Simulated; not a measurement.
# Cl₂H₂MoO₃: inputs that go wrong

Aim: try 4 inputs for Cl₂H₂MoO₃ as typed, read how each ends, and find what has to change.

Computed with an electronic-structure code, Gaussian basis. Level: the settings change from run to run.

2 further runs of the same task are left out: 2 for a known fault of the program. Runs told in other sessions of the task aren't counted.

### Step 1. The geometry

The structure was relaxed beforehand with PBE0-D4 in a triple-zeta def2 set. Mo takes a core potential in def2 sets; no spin-orbit term is included.

SMILES `[O]=[Mo]([OH])([OH])([Cl])[Cl]`, 8 atoms, charge 0, spin multiplicity 1.

Atoms are counted from 1 here; the program's logs count them from 0.

Bond lengths: O1–Mo2 1.648 Å, Mo2–O3 1.903 Å, Mo2–O4 1.850 Å, Mo2–Cl5 2.272 Å, Mo2–Cl6 2.328 Å, O3–H7 0.962 Å, O4–H8 0.964 Å. Angles: O1–Mo2–O3 113.0°, O1–Mo2–O4 101.8°, O1–Mo2–Cl5 108.7°, O1–Mo2–Cl6 99.0°, O3–Mo2–O4 82.5°, O3–Mo2–Cl5 138.0°, O3–Mo2–Cl6 82.0°, O4–Mo2–Cl5 93.3°, O4–Mo2–Cl6 157.6°, Cl5–Mo2–Cl6 87.6°, Mo2–O3–H7 115.7°, Mo2–O4–H8 124.0°.

### Step 2. Attempt 1

in.yaml reads:

```yaml
crystal:
  periodic: [false, false, false]
  atoms:
    - {symbol: O, position_ang: [-1.592278, -0.684839, 0.989274]}
    - {symbol: Mo, position_ang: [-0.438604, 0.060875, 0.079624]}
    - {symbol: O, position_ang: [1.328188, -0.490706, 0.520971]}
    - {symbol: O, position_ang: [-0.208570, -1.144697, -1.305158]}
    - {symbol: Cl, position_ang: [-1.444420, 1.600736, -1.254766]}
    - {symbol: Cl, position_ang: [0.094105, 1.806326, 1.524569]}
    - {symbol: H, position_ang: [1.758062, 0.007853, 1.222406]}
    - {symbol: H, position_ang: [0.595618, -1.212548, -1.832619]}
basis:
  gaussian: {orbitals: cc-pVTZ-DK, fitting: {mean_field: cc-pVTZ-jkfit}, final_grid: {core_spheres: 20, valence_spheres: 16, degree: 47}, point_charges: [{charge: -1.00, position_ang: [6.531, -0.014, -0.890]}]}
magnetization: {spin_polarized: true, initial_magnetization: 0}
hamiltonian: {xc: {name: wB97}}
output: {forces: true}
```

Started as:

```
$ dft run in.yaml --threads 4 --pin off --events-out ev --progress --plain --max-ram 11315MiB
```

Output:

```text
Functional definition: wB97
  name "wB97"
  cite "Chai & Head-Gordon, J. Chem. Phys. 128, 084106 (2008) doi:10.1063/1.2834918"
  cite "Becke, J. Chem. Phys. 107, 8554 (1997) doi:10.1063/1.475007"
  parameter omega = 0.4/bohr
  parameter cx1 = 1.13116
  parameter cx2 = -2.74915
  parameter cx3 = 12.0900
  parameter cx4 = -5.71642
  parameter css1 = -2.55352
  parameter css2 = 11.8926
  parameter css3 = -26.9452
  parameter css4 = 17.0927
  parameter cos1 = 3.99051
  parameter cos2 = -17.0066
  parameter cos3 = 1.07292
  parameter cos4 = 8.88211
  # The coefficients of nought are those of the uniform gas.
  exchange = spin_sum(e_x_unif_sr(omega)*poly(b97_u_x, 1, cx1, cx2, cx3, cx4)) + exact_x_lr(omega)
  correlation = spin_sum(e_c_pw_same_spin*poly(b97_u_same, 1, css1, css2, css3, css4))
      + integral(e_c_pw_opposite_spin*poly(b97_u_opposite, 1, cos1, cos2, cos3, cos4))
Error: <dir> the basis set cc-pVTZ-JKFIT has no functions for Mo
```

Wall time 0.1 s (4 threads of Arm Neoverse V2, shared host).

What is wrong: Refused before any calculation. The fitting set named has no entry for an element of this molecule. Cure: leave the fitting key out, or name a set that covers all elements and suits the basis.

### Step 3. Attempt 2

in.yaml reads:

```yaml
crystal:
  periodic: [false, false, false]
  atoms:
    - {symbol: O, position_ang: [-1.592278, -0.684839, 0.989274]}
    - {symbol: Mo, position_ang: [-0.438604, 0.060875, 0.079624]}
    - {symbol: O, position_ang: [1.328188, -0.490706, 0.520971]}
    - {symbol: O, position_ang: [-0.208570, -1.144697, -1.305158]}
    - {symbol: Cl, position_ang: [-1.444420, 1.600736, -1.254766]}
    - {symbol: Cl, position_ang: [0.094105, 1.806326, 1.524569]}
    - {symbol: H, position_ang: [0.645618, -1.212548, -1.782619]}
    - {symbol: H, position_ang: [0.595618, -1.212548, -1.832619]}
basis:
  gaussian: {orbitals: def2-TZVPP, final_grid: {core_spheres: 20, valence_spheres: 16, degree: 47}}
hamiltonian: {xc: {name: B2GP-PLYP}}
```

Launched as before.

Output:

```text
Functional definition: B2GP-PLYP
  name "B2GP-PLYP"
  cite "Karton, Tarnopolsky, Lamère, Schatz & Martin, J. Phys. Chem. A 112, 12868 (2008) doi:10.1021/jp801805p"
  cite "Becke, Phys. Rev. A 38, 3098 (1988) doi:10.1103/PhysRevA.38.3098"
  cite "Lee, Yang & Parr, Phys. Rev. B 37, 785 (1988) doi:10.1103/PhysRevB.37.785"
  parameter a = 0.65
  parameter c = 0.36
  exchange = (1 - a)*b88_x + a*exact_x
  correlation = (1 - c)*lyp_c + c*(mp2_os + mp2_ss)
1643 factors; integrals over basis functions are off by at most 8.3e-4 eV
mean field evaluation 1: about -32858.5686 eV, gradient 9.8e1 eV
mean field evaluation 2: about -32858.8360 eV, gradient 9.8e1 eV
mean field evaluation 4: about -32874.5939 eV, gradient 3.6e1 eV
mean field evaluation 8: about -32877.0237 eV, gradient 7.2e-1 eV
mean field evaluation 16: about -32877.0564 eV, gradient 4.1e-2 eV
mean field evaluation 32: about -32877.0564 eV, gradient 6.4e-6 eV
mean field evaluation 64: about -32877.0214 eV, gradient 1.1e0 eV
mean field -32877.05641999 eV, -1208.2095385654 hartree, gradient 6.4e-6 eV, S^2 0.000000; 1 other end points of the search recorded, 0 dependent functions left out; unrestricted orbitals would lower it
13 core orbitals not correlated: weight in the atoms' cores, before any rotation towards them, 1.000 or more for the frozen orbitals, at most 0.000 for the correlated occupied ones
reference -32877.05656338 eV, -1208.2095438347 hartree; 24, 24 occupied and 224, 224 virtual orbitals, 1643 factors
second order -57.22317008 eV of doubles, -0.00000000 eV of singles
Total energy: -32897.65690461 eV, -1208.9665924115 hartree
```

It took 18 s on 4 threads of Arm Neoverse V2, shared host; peak memory 0.99 GiB.

What is wrong: It ended without an error, which proves nothing about the input. One atom was put on top of another. The shortest distance is 0.07 Å (H7–H8), against 0.96 Å in the relaxed molecule. Its energy is no property of the relaxed molecule. To mend it, restore the atom's position.

### Step 4. Attempt 3

in.yaml reads:

```yaml
crystal:
  periodic: [false, false, false]
  atoms:
    - {symbol: O, position_ang: [-1.536412, -0.756777, 0.960141]}
    - {symbol: Mo, position_ang: [-0.427749, 0.192258, 0.107685]}
    - {symbol: O, position_ang: [1.249618, -0.390096, 0.701004]}
    - {symbol: O, position_ang: [-0.169611, -1.005157, -1.411053]}
    - {symbol: Cl, position_ang: [-1.416830, 1.623341, -1.197226]}
    - {symbol: Cl, position_ang: [-0.031888, 1.778129, 1.495255]}
    - {symbol: H, position_ang: [1.775558, 0.082880, 1.161839]}
    - {symbol: H, position_ang: [0.562161, -1.366355, -1.947158]}
basis:
  gaussian: {orbitals: cc-pVTZ-DK, final_grid: {core_spheres: 1, valence_spheres: 1, degree: 1}}
hamiltonian: {xc: {name: wB97M-V}}
output: {forces: true}
```

The command is unchanged.

Output:

```text
Functional definition: wB97M-V
  name "wB97M-V"
  cite "Mardirossian & Head-Gordon, J. Chem. Phys. 144, 214110 (2016) doi:10.1063/1.4952647"
  cite "Becke, J. Chem. Phys. 107, 8554 (1997) doi:10.1063/1.475007"
  cite "Vydrov & Van Voorhis, J. Chem. Phys. 133, 244103 (2010) doi:10.1063/1.3521275"
  # Of w^i u^j: cxij and so on, Table III.
  parameter omega = 0.3/bohr
  parameter cx = 0.15
  parameter cx01 = 1.007
  parameter cx10 = 0.259
  parameter css00 = 0.443
  parameter css04 = -1.437
  parameter css10 = -4.535
  parameter css20 = -3.390
  parameter css43 = 4.278
  parameter cos00 = 1.000
  parameter cos10 = 1.358
  parameter cos20 = 2.924
  parameter cos21 = -8.812
  parameter cos60 = -1.390
  parameter cos61 = 9.142
  parameter b = 6.0
  parameter c = 0.01
  gx(w, u) = 1 - cx + cx01*u + cx10*w
  gss(w, u) = css00 + css04*u^4 + css10*w + css20*w^2 + css43*w^4*u^3
  gos(w, u) = cos00 + cos10*w + (cos20 + cos21*u)*w^2 + (cos60 + cos61*u)*w^6
  exchange = spin_sum(e_x_unif_sr(omega)*gx(b97_w, b97_u_x)) + cx*exact_x_sr(omega) + exact_x_lr(omega)
  correlation = spin_sum(e_c_pw_mod_same_spin*gss(b97_w, b97_u_same))
      + integral(e_c_pw_mod_opposite_spin*gos(b97_w_opposite, b97_u_opposite)) + vv10(b, c)
1852 factors; their error is unknown
302 factors; integrals over basis functions are off by at most 1.3e-5 eV
mean field evaluation 1: about -141440.9436 eV, gradient 1.0e2 eV
mean field evaluation 2: about -141300.6548 eV, gradient 3.2e2 eV
mean field evaluation 4: about -141457.5870 eV, gradient 2.2e1 eV
mean field evaluation 8: about -141458.3259 eV, gradient 2.2e-1 eV
mean field evaluation 16: about -141858.1085 eV, gradient 1.6e1 eV
mean field evaluation 32: about -141860.0280 eV, gradient 4.4e-2 eV
a density is far from that of the atoms, so the factors are made again for it
2017 factors; integrals over basis functions are off by at most 4.0e-4 eV
327 factors; integrals over basis functions are off by at most 9.2e-6 eV
Error: SIGTERM received: run cancelled behind 62 evaluations of the mean field
```

It took 91 s on 4 threads of Arm Neoverse V2, shared host.

**Diagnosis.** The job was cancelled at its limit on wall time, after 62 evaluations of the mean field. It gives no final result. In the input, basis.gaussian.final_grid.core_spheres is 1; basis.gaussian.final_grid.valence_spheres is 1; basis.gaussian.final_grid.degree is 1. Too few grid points: energies shift and lose rotational invariance. What to do: use a finer grid. Its coordinates are also moved off the relaxed structure.

### Step 5. Attempt 4

in.yaml reads:

```yaml
crystal:
  periodic: [false, false, false]
  atoms:
    - {symbol: O, position_ang: [-1.671892, -0.719081, 1.038737]}
    - {symbol: Mo, position_ang: [-0.460534, 0.063918, 0.083605]}
    - {symbol: O, position_ang: [1.394597, -0.515241, 0.547019]}
    - {symbol: O, position_ang: [-0.218999, -1.201932, -1.370416]}
    - {symbol: Cl, position_ang: [-1.516641, 1.680773, -1.317504]}
    - {symbol: Cl, position_ang: [0.098810, 1.896643, 1.600797]}
    - {symbol: H, position_ang: [1.845965, 0.008245, 1.283526]}
    - {symbol: H, position_ang: [0.625398, -1.273175, -1.924250]}
basis:
  gaussian: {orbitals: def2-TZVP, nuclear_model: gaussian}
magnetization: {spin_polarized: true, initial_magnetization: 0}
hamiltonian: {xc: {name: HF}}
correlation: {method: mp2, frozen_orbitals: {O: 9}}
```

Same command.

Output:

```text
Functional definition: HF
  name "HF"
  cite "Fock, Z. Phys. 61, 126 (1930) doi:10.1007/BF01340294"
  parent pbe
  exchange = exact_x
  correlation = 0
Error: "frozen_orbitals" has no count for Mo
```

It took 0.05 s on 4 threads of Arm Neoverse V2, shared host.

What is wrong: Refused before any calculation. Frozen orbitals are typed for one element alone, and the program wants a count for each. Its coordinates are also moved off the relaxed structure (shortest distance 1.01 Å, against 0.96 Å), and have to be restored too. Fix: leave frozen_orbitals out, or give every element a count that its core really has.

### Step 6. How the tries ended

```tsv
attempt	level	ended	cause	time
1	wB97/cc-pVTZ-DK	refused	the fitting set named has no entry for an element of this molecule	0.1 s
2	B2GP-PLYP/def2-TZVPP	converged	one atom was put on top of another	18 s
3	wB97M-V/cc-pVTZ-DK	timeout	the time limit	91 s
4	MP2/def2-TZVP	refused	frozen orbitals are typed for one element alone, and the program wants a count for each	0.05 s
```

2 refused, 1 converged, 1 timeout. A refusal costs next to no computing time. The dangerous case is the input that converges on a wrong geometry, charge, spin, basis or grid: often only a look at the input shows it.
